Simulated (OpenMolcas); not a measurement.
**V³⁺ among point charges: CASSCF and CASPT2 levels and susceptibility**

How does a field of 6 point charges split the states of V³⁺, and what χT follows?

The numbers are computed with OpenMolcas 26.06 (state-averaged CASSCF and CASPT2, spin-orbit coupling by RASSI with atomic mean-field integrals), except any that are marked as measured or tabulated.

### 1 Starting point

- Species: V³⁺ (vanadium, Z = 23, 20 electrons)
- Basis: ANO-RCC-VDZP [5s4p2d1f], 34 functions
- Scalar Hamiltonian: DKH2, point nucleus
- Inactive shells: 1s 2s 2p 3s 3p
- Active space: 2 electrons in 5 orbitals (3d)
- Some configurations of this space: 3d2
- Orbitals: optimised for each spin and parity, averaged over all roots

The outer shells:

3d2
```
3d [↑ ][↑ ][  ][  ][  ]
```

The ion sits among 6 point charges of -1 e arranged as an octahedron (Oh), 1.88 Å from the ion.

Each step is its own input file, run in one work folder so that later steps find the files of earlier ones. Labels, J, g values, rates, χT and fits are worked out afterwards by a script from the matrices that RASSI stores. The input lists half of the charges; inversion (Group=XYZ) makes the rest.

### 2 One- and two-electron integrals

a.inp

```
&GATEWAY
Coord
1

V 0.0 0.0 0.0
Basis=ANO-RCC-VDZP
Group=XYZ
NoMove
AngMom=0.0 0.0 0.0
AMFI
XField
3 Angstrom 0
1.880000 0.000000 0.000000 -1.000000
0.000000 1.880000 0.000000 -1.000000
0.000000 0.000000 1.880000 -1.000000
&SEWARD
```

Command:

```bash
$ OMP_NUM_THREADS=1 MOLCAS_MEM=1689 MOLCAS_PROJECT=a pymolcas a.inp > a.log
```

The program printed:

```text
Basis set label: V.ANO-RCC...5S4P2D1F.

      Electronic valence basis set:
      ------------------
      Associated Effective Charge  23.000000 au
      Associated Actual Charge     23.000000 au
      Nuclear Model: Point charge

      Shell  nPrim  nBasis  Cartesian Spherical Contaminant
         s      21       5        X
         p      15       4        X
         d      10       2                 X
         f       6       1                 X
                  Relativistic Douglas-Kroll-Hess integrals:
                    - DKH order of Hamiltonian: 2
                    - DKH order of Properties : 0
                  Atomic mean-field integrals
```

### 3 CASSCF: triplets of even parity, 10 roots

a.inp

```
&RASSCF
FileOrb=start.orb
Symmetry=1
Spin=3
nActEl=2 0 0
Inactive=3 6
Ras2=5 0
CIRoot=10 10 1
SDav=10
CIMx=300
Iter=120 100
PrWF=0.3
OrbListing=Nothing
MaxOrb=0
>>> COPY $Project.JobIph JOB001
```

Command:

```bash
$ OMP_NUM_THREADS=1 MOLCAS_MEM=1689 MOLCAS_PROJECT=a pymolcas a.inp > a.log
```

start.orb holds the contracted functions of the basis, ordered by shell, or the orbitals of the step before.

The program printed, shortened:

```text
[...]
      Number of active orbitals                  5
[...]
      Spin quantum number                      1.0
[...]
      Active orbitals                            5   0
[...]
      Number of CSFs                            10
      Number of root(s) required                10
[...]
      Convergence after  7 iterations
[...]
      Natural orbitals and occupation numbers for root  1
      sym 1:   0.964320   0.964320   0.000000   0.035680   0.035680
      Natural orbitals and occupation numbers for root  2
      sym 1:   0.964165  -0.000000   0.035835   0.964165   0.035835
      Natural orbitals and occupation numbers for root  3
      sym 1:   0.137198   0.862802   0.000000   0.862802   0.137198
::    RASSCF root number  1 Total energy:   -951.45815273
::    RASSCF root number  2 Total energy:   -951.45815273
::    RASSCF root number  3 Total energy:   -951.45815273
[...]
::    RASSCF root number  7 Total energy:   -951.42628819
::    RASSCF root number  8 Total energy:   -951.37221610
::    RASSCF root number  9 Total energy:   -951.37221610
::    RASSCF root number 10 Total energy:   -951.37221610
```

### 4 CASSCF: singlets of even parity, 15 roots

a.inp

```
&RASSCF
FileOrb=start.orb
Symmetry=1
Spin=1
nActEl=2 0 0
Inactive=3 6
Ras2=5 0
CIRoot=15 15 1
SDav=15
CIMx=300
Iter=120 100
PrWF=0.3
OrbListing=Nothing
MaxOrb=0
>>> COPY $Project.JobIph JOB002
```

The program printed, shortened:

```text
[...]
      Number of active orbitals                  5
[...]
      Spin quantum number                      0.0
[...]
      Active orbitals                            5   0
[...]
      Number of CSFs                            15
      Number of root(s) required                15
[...]
      Convergence after  7 iterations
[...]
      Natural orbitals and occupation numbers for root  1
      sym 1:   0.317957   0.276404   0.725052   0.680454   0.000133
      Natural orbitals and occupation numbers for root  2
      sym 1:   0.715665   0.000122   0.250477   0.750725   0.283011
      Natural orbitals and occupation numbers for root  3
      sym 1:   0.664434   0.001890   0.330039   0.799161   0.204476
::    RASSCF root number  1 Total energy:   -951.39204208
::    RASSCF root number  2 Total energy:   -951.39204208
::    RASSCF root number  3 Total energy:   -951.39204208
[...]
::    RASSCF root number 12 Total energy:   -951.34639314
::    RASSCF root number 13 Total energy:   -951.34091273
::    RASSCF root number 14 Total energy:   -951.34091273
::    RASSCF root number 15 Total energy:   -951.20828144
```

### 5 RASSI: spin-orbit coupling between the states

a.inp

```
&RASSI
NrOfJobIphs=2 10 15
1 2 3 4 5 6 7 8 9 10
1 2 3 4 5 6 7 8 9 10 11 12 13 14 15
IphNames
JOB001
JOB002
EJob
SpinOrbit
DIPRint=1.0
SOCoupling=1000.0
Subsets=2
Property=9
'ANGMOM' 1 'ANGMOM' 2 'ANGMOM' 3 'MLTPL  1' 1 'MLTPL  1' 2 'MLTPL  1' 3
'AMFI' 1 'AMFI' 2 'AMFI' 3
SOProperty=3
'ANGMOM' 1 'ANGMOM' 2 'ANGMOM' 3
```

The program printed, shortened:

```text
SPIN-FREE ENERGIES:
  (Shifted by EMIN (a.u.) =       -951.4581527319)
 SF State       Relative EMIN(au)   Rel lowest level(eV)    D:o, cm**(-1)      L_eff
     1             0.0000000000        0.0000000000              0.0000         3.0
     2             0.0000000000        0.0000000000              0.0000         3.0
     3             0.0000000000        0.0000000000              0.0000         3.0
     4             0.0143809649        0.3913259917           3156.2570         3.0
     5             0.0143809649        0.3913259917           3156.2570         3.0
     6             0.0143809649        0.3913259917           3156.2570         3.0
     7             0.0318645415        0.8670783466           6993.4585         3.0
    11             0.0661106488        1.7989623993          14509.6103         2.2
    12             0.0661106488        1.7989623993          14509.6103         2.2
    13             0.0661106488        1.7989623993          14509.6103         2.2
[...]
Eigenvalues of complex Hamiltonian:
   -----------------------------------
  (Shifted by EMIN (a.u.) =       -951.4581527319)
 SO State       Relative EMIN(au)   Rel lowest level(eV)    D:o, cm**(-1)     J-value
     1            -0.0009196217        0.0000000000              0.0000         2.2
     2            -0.0009196217        0.0000000000              0.0000         1.9
     3            -0.0007977178        0.0033171725             26.7548         2.2
     4            -0.0007977178        0.0033171725             26.7548         2.2
     5            -0.0007977178        0.0033171725             26.7548         2.1
     6             0.0006534961        0.0428067143            345.2594         3.1
     7             0.0006534961        0.0428067143            345.2594         3.1
     8             0.0006534961        0.0428067143            345.2594         2.3
     9             0.0014366442        0.0641172602            517.1406         3.2
    10             0.0138985466        0.4032228994           3252.2120         2.4
    11             0.0140634441        0.4077099900           3288.4028         2.5
[...]
```

Time for these steps: 4.6 s (1 thread of Arm Neoverse V2, shared host).

Spin-free states, with their symmetry labels:

```csv
state,degeneracy,E (cm-1),free-ion L (%)
3T1,3,0,F (99)
3T2,3,3156,F (100)
3A2,1,6993,F (100)
1T2,3,14510,D (93)
1E,2,15403,D (81)
3T1,3,18861,P (99)
1T2,3,22466,G (93)
1T1,3,24289,G (100)
1A1,1,24528,G (98)
1E,2,25731,G (81)
1A1,1,54840,S (98)
```

With spin-orbit coupling:

```tsv
E (cm-1)	Degeneracy	Label	2S+1
0.0	2	E	3
26.8	3	T2	3
345.3	3	T1	3
517.1	1	A1	3
3252	1	A2	3
3288	3	T2	3
3424	3	T1	3
3446	2	E	3
7216	3	T2	3
14703	3	T2	1
15585	2	E	1
18843	1	A1	3
18957	3	T1	3
19185	3	T2	3
19191	2	E	3
22673	3	T2	1
24493	3	T1	1
24733	1	A1	1
25938	2	E	1
55050	1	A1	1
```

Powder χT (cm³ K/mol): 0.01 at 2 K, 0.02 at 5 K, 0.03 at 10 K, 0.07 at 20 K, 0.18 at 50 K, 0.34 at 100 K, 0.50 at 150 K, 0.64 at 200 K, 0.76 at 250 K, 0.87 at 300 K.

A ligand-field fit to the states below 45000 cm-1 gives 10Dq = 3928 cm-1, B = 1088 cm-1 and C = 4025 cm-1 (C/B = 3.70), with a deviation of 73 cm-1.

Orbitals of the lowest block (energies include the constant potential of the surroundings):

```csv
shell,space,energy (hartree),mean occupation,⟨r²⟩ (bohr²)
1s,inactive,-202.4606,2.000,0.00589
2s,inactive,-23.7767,2.000,0.111
2p,inactive,-19.6828,6.000,0.0916
3s,inactive,-2.7824,2.000,1.03
3p,inactive,-1.5714,6.000,1.17
3d,RAS2,,2.000,1.71
```

### 6 CASPT2: IPEA 0.25, imaginary shift 0.1 (closed shells correlated: 3s 3p)

a.inp

```
>>> COPY JOB001 $Project.JobIph
&CASPT2
Multistate=10 1 2 3 4 5 6 7 8 9 10
NoMult
Frozen=2 3
IPEA=0.25
Imaginary=0.1
MaxIter=60
WThr=0.0 0.3 0.05
PrWF=0.5
NoMix
>>> COPY JOB002 $Project.JobIph
&CASPT2
Multistate=15 1 2 3 4 5 6 7 8 9 10 11 12 13 14 15
NoMult
Frozen=2 3
IPEA=0.25
Imaginary=0.1
MaxIter=60
WThr=0.0 0.3 0.05
PrWF=0.5
NoMix
```

The program printed, shortened:

```text
[...]
      Active orbitals                            5   0
[...]
      E2 (Variational):          -0.2091525826
      Total energy:            -951.6673053144
[...]
::    CASPT2 Root  1     Total energy:   -951.66730531
::    CASPT2 Root  2     Total energy:   -951.66730864
[...]
::    CASPT2 Root 12     Total energy:   -951.56768134
::    CASPT2 Root 13     Total energy:   -951.55825272
::    CASPT2 Root 14     Total energy:   -951.55837974
::    CASPT2 Root 15     Total energy:   -951.45264591
```

This run took 1.5 s in all on 1 thread of Arm Neoverse V2, shared host.

SS-CASPT2: lowest energy less the reference's lowest, -0.2097 hartree; reference weights 0.949 to 0.964.

States without spin-orbit coupling:

```csv
state,degeneracy,E (cm-1),free-ion L (%)
3T1,3,0,F (99)
3T2,3,3182,F (100)
3A2,1,7716,F (100)
1T2,3,11681,D (93)
1E,2,12961,D (81)
3T1,3,16158,P (99)
1T2,3,20207,G (93)
1A1,1,21991,G (98)
1T1,3,22787,G (100)
1E,2,24046,G (81)
1A1,1,47238,S (98)
```

With spin-orbit coupling:

| E (cm-1) | Degeneracy | Label | 2S+1 |
| --- | --- | --- | --- |
| 0 | 2 | E | 3 |
| 27 | 3 | T2 | 3 |
| 350 | 3 | T1 | 3 |
| 520 | 1 | A1 | 3 |
| 3280 | 1 | A2 | 3 |
| 3320 | 3 | T2 | 3 |
| 3450 | 3 | T1 | 3 |
| 3470 | 2 | E | 3 |
| 7930 | 3 | T2 | 3 |
| 11880 | 3 | T2 | 1 |
| 13140 | 2 | E | 1 |
| 16140 | 1 | A1 | 3 |
| 16250 | 3 | T1 | 3 |
| 16480 | 3 | T2 | 3 |
| 16490 | 2 | E | 3 |
| 20410 | 3 | T2 | 1 |
| 22200 | 1 | A1 | 1 |
| 22990 | 3 | T1 | 1 |
| 24250 | 2 | E | 1 |
| 47450 | 1 | A1 | 1 |

Powder χT (cm³ K/mol): 0.01 at 2 K, 0.02 at 5 K, 0.03 at 10 K, 0.07 at 20 K, 0.18 at 50 K, 0.34 at 100 K, 0.50 at 150 K, 0.64 at 200 K, 0.76 at 250 K, 0.87 at 300 K.

A ligand-field fit to the states below 45000 cm-1 gives 10Dq = 4784 cm-1, B = 932 cm-1 and C = 3704 cm-1 (C/B = 3.97), with a deviation of 525 cm-1.

### 7 The methods side by side

A. CASSCF
B. SS-CASPT2, IPEA 0.25, imaginary shift 0.1 (closed shells correlated: 3s 3p)

```csv
method,ground state,first state of that spin (cm-1),first gap with spin-orbit (cm-1),χT at 300 K
A,3T1,3T2 3156,26.8,0.87
B,3T1,3T2 3182,26.8,0.87
```

### 8 Outcome

| quantity | value |
| --- | --- |
| method | SS-CASPT2, IPEA 0.25, imaginary shift 0.1 (closed shells correlated: 3s 3p) |
| spin-free ground state | 3T1, 3-fold in its orbital part |
| first state of the same spin within the active space | 3T2 at 3180 cm⁻¹ |
| lowest level | 2-fold E, g = 0.00, 0.00, 0.00 |
| next level | 26.8 cm⁻¹ |
| χT at 300 K | 0.87 cm³ K/mol |
| effective moment at 300 K | 2.64 μB |

Cost by method:

```csv
method,time of its own steps,time with the reference
A. CASSCF,4.6 s,4.6 s
"B. SS-CASPT2, IPEA 0.25, imaginary shift 0.1, +3s 3p",1.5 s,6.1 s
```

Times are of one thread on a shared host.

In words: The spin-free ground state (3T1) comes to 99 % from free-ion F terms and keeps the highest spin of the shell. χT at 300 K is 0.87, against 1.00 cm³ K/mol for the spin alone, so spin-orbit coupling lowers it. A ligand-field fit to the states below 45000 cm-1 gives 10Dq = 4784 cm-1, B = 932 cm-1 and C = 3704 cm-1 (C/B = 3.97), with a deviation of 525 cm-1. CASPT2 does not keep the components of a term degenerate, and the means are used. The field of point charges can differ much from that of real complexes. Point charges carry no covalency, so the field is a model and not that of real ligands.
